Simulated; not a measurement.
# C₃H₁₁GeN: a spread of methods and bases, part 2 of 2

Gaussian basis; the settings change from run to run.

## Step 7: r2SCAN/x2c-TZVPPall

This run has D3(BJ) with three-body dispersion, relativity set to scalar, high accuracy.

in.yaml reads:

```yaml
crystal:
  periodic: [false, false, false]
  atoms:
    - {symbol: C, position_ang: [-0.980504, 0.455402, -1.549599]}
    - {symbol: Ge, position_ang: [-0.045835, 0.027138, 0.121581]}
    - {symbol: C, position_ang: [1.671576, 0.950377, 0.178931]}
    - {symbol: C, position_ang: [0.158753, -1.905135, 0.293782]}
    - {symbol: N, position_ang: [-0.970260, 0.577121, 1.629610]}
    - {symbol: H, position_ang: [-1.126297, 1.533584, -1.641967]}
    - {symbol: H, position_ang: [-0.406460, 0.111896, -2.413256]}
    - {symbol: H, position_ang: [-1.959885, -0.026673, -1.575383]}
    - {symbol: H, position_ang: [2.191532, 0.716738, 1.109092]}
    - {symbol: H, position_ang: [2.300770, 0.648167, -0.660431]}
    - {symbol: H, position_ang: [1.529501, 2.031731, 0.124764]}
    - {symbol: H, position_ang: [0.667918, -2.146006, 1.228068]}
    - {symbol: H, position_ang: [0.741505, -2.307158, -0.537191]}
    - {symbol: H, position_ang: [-0.815981, -2.397400, 0.294416]}
    - {symbol: H, position_ang: [-1.109883, 1.576805, 1.690172]}
    - {symbol: H, position_ang: [-1.869349, 0.130713, 1.751608]}
basis:
  gaussian: {orbitals: x2c-TZVPPall}
hamiltonian: {xc: {name: r2SCAN}, dispersion: d3bjatm, pseudopotentials: {relativity: scalar}}
accuracy: high
output: {forces: true}
```

Started as:

```
> dft run in.yaml --threads 4 --pin off --events-out ev --progress --plain --max-ram 11315MiB
```

What it wrote, cut to the lines that bear on the results:

```text
Functional definition: r2SCAN
  name "r2SCAN"
  cite "Furness, Kaplan, Ning, Perdew & Sun, J. Phys. Chem. Lett. 11, 8208 (2020) doi:10.1021/acs.jpclett.0c02405"
  cite "Furness, Kaplan, Ning, Perdew & Sun, J. Phys. Chem. Lett. 11, 9248 (2020) doi:10.1021/acs.jpclett.0c03077"
  parent r2scan
[...]
5864 factors; integrals over basis functions are off by at most 3.1e-8 eV
[...]
mean field -61893.86713696 eV, -2274.5576641133 hartree, gradient 1.2e-8 eV, S^2 0.000000; 0 other end points of the search recorded, 0 dependent functions left out
[...]
reference -61893.86713809 eV, -2274.5576641550 hartree; 34, 34 occupied and 292, 292 virtual orbitals, 5864 factors
Total energy: -61893.96749775 eV, -2274.5613523043 hartree
Relativity: scalar
Atom 0 at    -0.980504     0.455402    -1.549599 Å, force    -0.007420     0.003064    -0.017479 eV/Å
[...]
Atom 6 at    -0.406460     0.111896    -2.413256 Å, force    -0.002258     0.002431     0.021435 eV/Å
Atom 7 at    -1.959885    -0.026673    -1.575383 Å, force     0.026083     0.005418     0.012084 eV/Å
Atom 8 at     2.191532     0.716738     1.109092 Å, force    -0.019363    -0.000159    -0.021476 eV/Å
Atom 9 at     2.300770     0.648167    -0.660431 Å, force    -0.028526    -0.002782     0.015776 eV/Å
Atom 10 at     1.529501     2.031731     0.124764 Å, force    -0.010454    -0.026632     0.000935 eV/Å
Atom 11 at     0.667918    -2.146006     1.228068 Å, force    -0.011237     0.014894    -0.022303 eV/Å
Atom 12 at     0.741505    -2.307158    -0.537191 Å, force    -0.013585     0.025677     0.014342 eV/Å
Atom 13 at    -0.815981    -2.397400     0.294416 Å, force     0.016066     0.023738    -0.000511 eV/Å
Atom 14 at    -1.109883     1.576805     1.690172 Å, force    -0.027438     0.031288    -0.031217 eV/Å
Atom 15 at    -1.869349     0.130713     1.751608 Å, force    -0.042755     0.002995    -0.030324 eV/Å
Dipole moment:    -0.103752     0.047357    -0.164359 e Å
```

Wall time 53 s (4 threads of Arm Neoverse V1, shared host); peak memory 3.4 GiB.

Largest force 0.147 eV/Å, dipole 0.96 D.

## Step 8: revPBE0/6-31G

Options: charge -1, multiplicity 2, restricted open-shell orbitals, the search for lower states set to full.

in.yaml, as its differences from that of step 7:

```diff
@@ -20,5 +20,6 @@
 basis:
-  gaussian: {orbitals: x2c-TZVPPall}
-hamiltonian: {xc: {name: r2SCAN}, dispersion: d3bjatm, pseudopotentials: {relativity: scalar}}
-accuracy: high
-output: {forces: true}
+  gaussian: {orbitals: 6-31G}
+total_charge: -1
+magnetization: {spin_polarized: false, initial_magnetization: 1}
+hamiltonian: {xc: {name: revPBE0}}
+scf: {lower_state_search: full}
```

The command is unchanged.

What it wrote, cut to the lines that bear on the results:

```text
Functional definition: revPBE0
  name "revPBE0"
  cite "Zhang & Yang, Phys. Rev. Lett. 80, 890 (1998) doi:10.1103/PhysRevLett.80.890"
  cite "Adamo & Barone, J. Chem. Phys. 110, 6158 (1999) doi:10.1063/1.478522"
  cite "Perdew, Burke & Ernzerhof, Phys. Rev. Lett. 77, 3865 (1996) doi:10.1103/PhysRevLett.77.3865"
[...]
1116 factors; integrals over basis functions are off by at most 2.6e-4 eV
[...]
mean field -61280.15616856 eV, -2252.0042020130 hartree, gradient 4.5e-5 eV, S^2 0.750000; 10 other end points of the search recorded, 0 dependent functions left out
reference -61280.15620874 eV, -2252.0042034893 hartree; 35, 34 occupied and 52, 53 virtual orbitals, 1116 factors
Total energy: -61280.15620874 eV, -2252.0042034893 hartree
```

Run time: 15 s. Hardware: 4 threads of Arm Neoverse V1, shared host; peak memory 0.33 GiB.

## Step 9: B97/STO-3G

Options: charge +1, multiplicity 2, density fitting with def2-universal-jkfit.

in.yaml, as its differences from that of step 8:

```diff
@@ -20,6 +20,6 @@
 basis:
-  gaussian: {orbitals: 6-31G}
-total_charge: -1
-magnetization: {spin_polarized: false, initial_magnetization: 1}
-hamiltonian: {xc: {name: revPBE0}}
-scf: {lower_state_search: full}
+  gaussian: {orbitals: STO-3G, fitting: {mean_field: def2-universal-jkfit}}
+total_charge: 1
+magnetization: {spin_polarized: true, initial_magnetization: 1}
+hamiltonian: {xc: {name: B97}}
+output: {forces: true}
```

Launched as before.

What it wrote, cut to the lines that bear on the results:

```text
Functional definition: B97
  name "B97"
  cite "Becke, J. Chem. Phys. 107, 8554 (1997) doi:10.1063/1.475007"
[...]
      + integral(e_c_pw_opposite_spin*poly(b97_u_opposite, cos0, cos1, cos2))
766 factors; integrals over basis functions are off by at most 1.6e-2 eV
[...]
mean field -60580.75234405 eV, -2226.3015855350 hartree, gradient 2.0e-5 eV, S^2 0.753745; 2 other end points of the search recorded, 0 dependent functions left out
[...]
reference -60580.75236271 eV, -2226.3015862209 hartree; 34, 33 occupied and 15, 16 virtual orbitals, 766 factors
Total energy: -60580.75236271 eV, -2226.3015862209 hartree
Atom 0 at    -0.980504     0.455402    -1.549599 Å, force    -0.080633     0.097381     1.226738 eV/Å
Atom 1 at    -0.045835     0.027138     0.121581 Å, force     1.395566    -0.727755     0.352459 eV/Å
[...]
Atom 6 at    -0.406460     0.111896    -2.413256 Å, force     0.488382    -0.262873    -0.038757 eV/Å
Atom 7 at    -1.959885    -0.026673    -1.575383 Å, force    -0.337854    -0.236337     0.032291 eV/Å
Atom 8 at     2.191532     0.716738     1.109092 Å, force     0.207115    -0.129026     0.300559 eV/Å
Atom 9 at     2.300770     0.648167    -0.660431 Å, force     0.140475    -0.140347    -0.225209 eV/Å
Atom 10 at     1.529501     2.031731     0.124764 Å, force     0.068324     0.335375    -0.025670 eV/Å
Atom 11 at     0.667918    -2.146006     1.228068 Å, force     0.229299    -0.083209     0.299386 eV/Å
Atom 12 at     0.741505    -2.307158    -0.537191 Å, force     0.189210    -0.051554    -0.227093 eV/Å
Atom 13 at    -0.815981    -2.397400     0.294416 Å, force    -0.238634    -0.245688    -0.002990 eV/Å
Atom 14 at    -1.109883     1.576805     1.690172 Å, force    -0.118079     2.586856     0.975817 eV/Å
Atom 15 at    -1.869349     0.130713     1.751608 Å, force    -2.159475    -1.300829     1.141434 eV/Å
Dipole moment:    -0.609428     0.335080     0.311115 e Å
```

It took 4.3 s on 4 threads of Arm Neoverse V1, shared host; peak memory 0.32 GiB.

Largest force 4.384 eV/Å, ⟨S²⟩ 0.754.

## Step 10: B97M-V/STO-3G

Set apart from the defaults: atoms shaken by 0.03 Å, a grid of angular degree 23.

in.yaml reads:

```yaml
crystal:
  periodic: [false, false, false]
  atoms:
    - {symbol: C, position_ang: [-0.974149, 0.392576, -1.563846]}
    - {symbol: Ge, position_ang: [-0.047768, 0.051580, 0.091205]}
    - {symbol: C, position_ang: [1.666704, 0.882643, 0.169648]}
    - {symbol: C, position_ang: [0.163967, -1.866626, 0.287199]}
    - {symbol: N, position_ang: [-0.949229, 0.624418, 1.618912]}
    - {symbol: H, position_ang: [-1.114118, 1.506008, -1.648055]}
    - {symbol: H, position_ang: [-0.383650, 0.100076, -2.363109]}
    - {symbol: H, position_ang: [-1.983724, 0.061102, -1.603943]}
    - {symbol: H, position_ang: [2.213490, 0.690999, 1.077046]}
    - {symbol: H, position_ang: [2.300186, 0.669803, -0.645906]}
    - {symbol: H, position_ang: [1.596222, 2.050736, 0.111405]}
    - {symbol: H, position_ang: [0.661564, -2.154714, 1.253959]}
    - {symbol: H, position_ang: [0.778769, -2.298112, -0.584432]}
    - {symbol: H, position_ang: [-0.816176, -2.424226, 0.244624]}
    - {symbol: H, position_ang: [-1.133749, 1.535349, 1.658821]}
    - {symbol: H, position_ang: [-1.879139, 0.150689, 1.678260]}
basis:
  gaussian: {orbitals: STO-3G, final_grid: {core_spheres: 8, valence_spheres: 7, degree: 23}}
hamiltonian: {xc: {name: B97M-V}}
```

The command is unchanged.

What it wrote, cut to the lines that bear on the results:

```text
Functional definition: B97M-V
  name "B97M-V"
  cite "Mardirossian & Head-Gordon, J. Chem. Phys. 142, 074111 (2015) doi:10.1063/1.4907719"
  cite "Becke, J. Chem. Phys. 107, 8554 (1997) doi:10.1063/1.475007"
  cite "Vydrov & Van Voorhis, J. Chem. Phys. 133, 244103 (2010) doi:10.1063/1.3521275"
  # Of w^i u^j: cxij and so on, Table III.
[...]
  gx(w, u) = cx00 + cx01*u + cx02*u^2 + (cx10 + cx11*u)*w
  gss(w, u) = css00 + css02*u^2 + css10*w + (css32*w^3 + css42*w^4)*u^2
  gos(w, u) = cos00 + cos01*u + cos03*u^3 + cos10*w + cos32*w^3*u^2
[...]
      + integral(e_c_pw_mod_opposite_spin*gos(b97_w_opposite, b97_u_opposite)) + vv10(b, c)
616 factors; integrals over basis functions are off by at most 4.5e-5 eV
[...]
mean field -60585.11462778 eV, -2226.4618965053 hartree, gradient 7.2e-5 eV, S^2 0.000000; 0 other end points of the search recorded, 0 dependent functions left out
reference -60585.11465653 eV, -2226.4618975619 hartree; 34, 34 occupied and 15, 15 virtual orbitals, 616 factors
Total energy: -60585.11465653 eV, -2226.4618975619 hartree
```

Wall time 2.2 s (4 threads of Arm Neoverse V1, shared host).

## Step 11: All runs side by side

```
               level  charge  multiplicity  geometry  functions  energy (eV)   time
     RPBE/def2-TZVPD      -1             2   relaxed        301   -61769.025   19 s
 PBEsol/x2c-TZVPPall       0             1   relaxed        326   -61819.547   38 s
       revPBE/STO-3G       1             2    scaled         49   -60577.730  2.3 s
revPBE0/x2c-TZVPPall       0             1   relaxed        326   -61892.163  6.5 s
    B2GP-PLYP/6-31G*       0             1   relaxed        117   -61270.327  4.9 s
 r2SCAN/x2c-TZVPPall       0             1   relaxed        326   -61893.967   53 s
       revPBE0/6-31G      -1             2   relaxed         87   -61280.156   15 s
          B97/STO-3G       1             2   relaxed         49   -60580.752  4.3 s
       B97M-V/STO-3G       0             1    shaken         49   -60585.115  2.2 s
```

## Step 12: What came out

What follows sums up all 2 parts.

| quantity | value |
| --- | --- |
| runs | 9 |
| quickest | B97M-V/STO-3G, 2.2 s |
| slowest | r2SCAN/x2c-TZVPPall, 53 s |
| spread of total energies, same state and geometry | 623.6 eV |
| dipole, same state and geometry | 0.96 to 1.15 D |

**Reading.** Run time spans a factor of 25, from B97M-V/STO-3G to r2SCAN/x2c-TZVPPall. The jobs differ in tasks and options as well as level. The totals spread over 624 eV; they can't be compared across methods or bases. Some of these runs are scalar-relativistic and others not, which shifts the totals of all-electron atoms past neon by several eV an atom and more; core potentials, where a basis has them, take the core out of the total altogether. At the PBE0-D4/def2-TZVP geometry and in the same state, the sound runs without point charges leave forces up to 0.19 eV/Å (B2GP-PLYP/6-31G*).
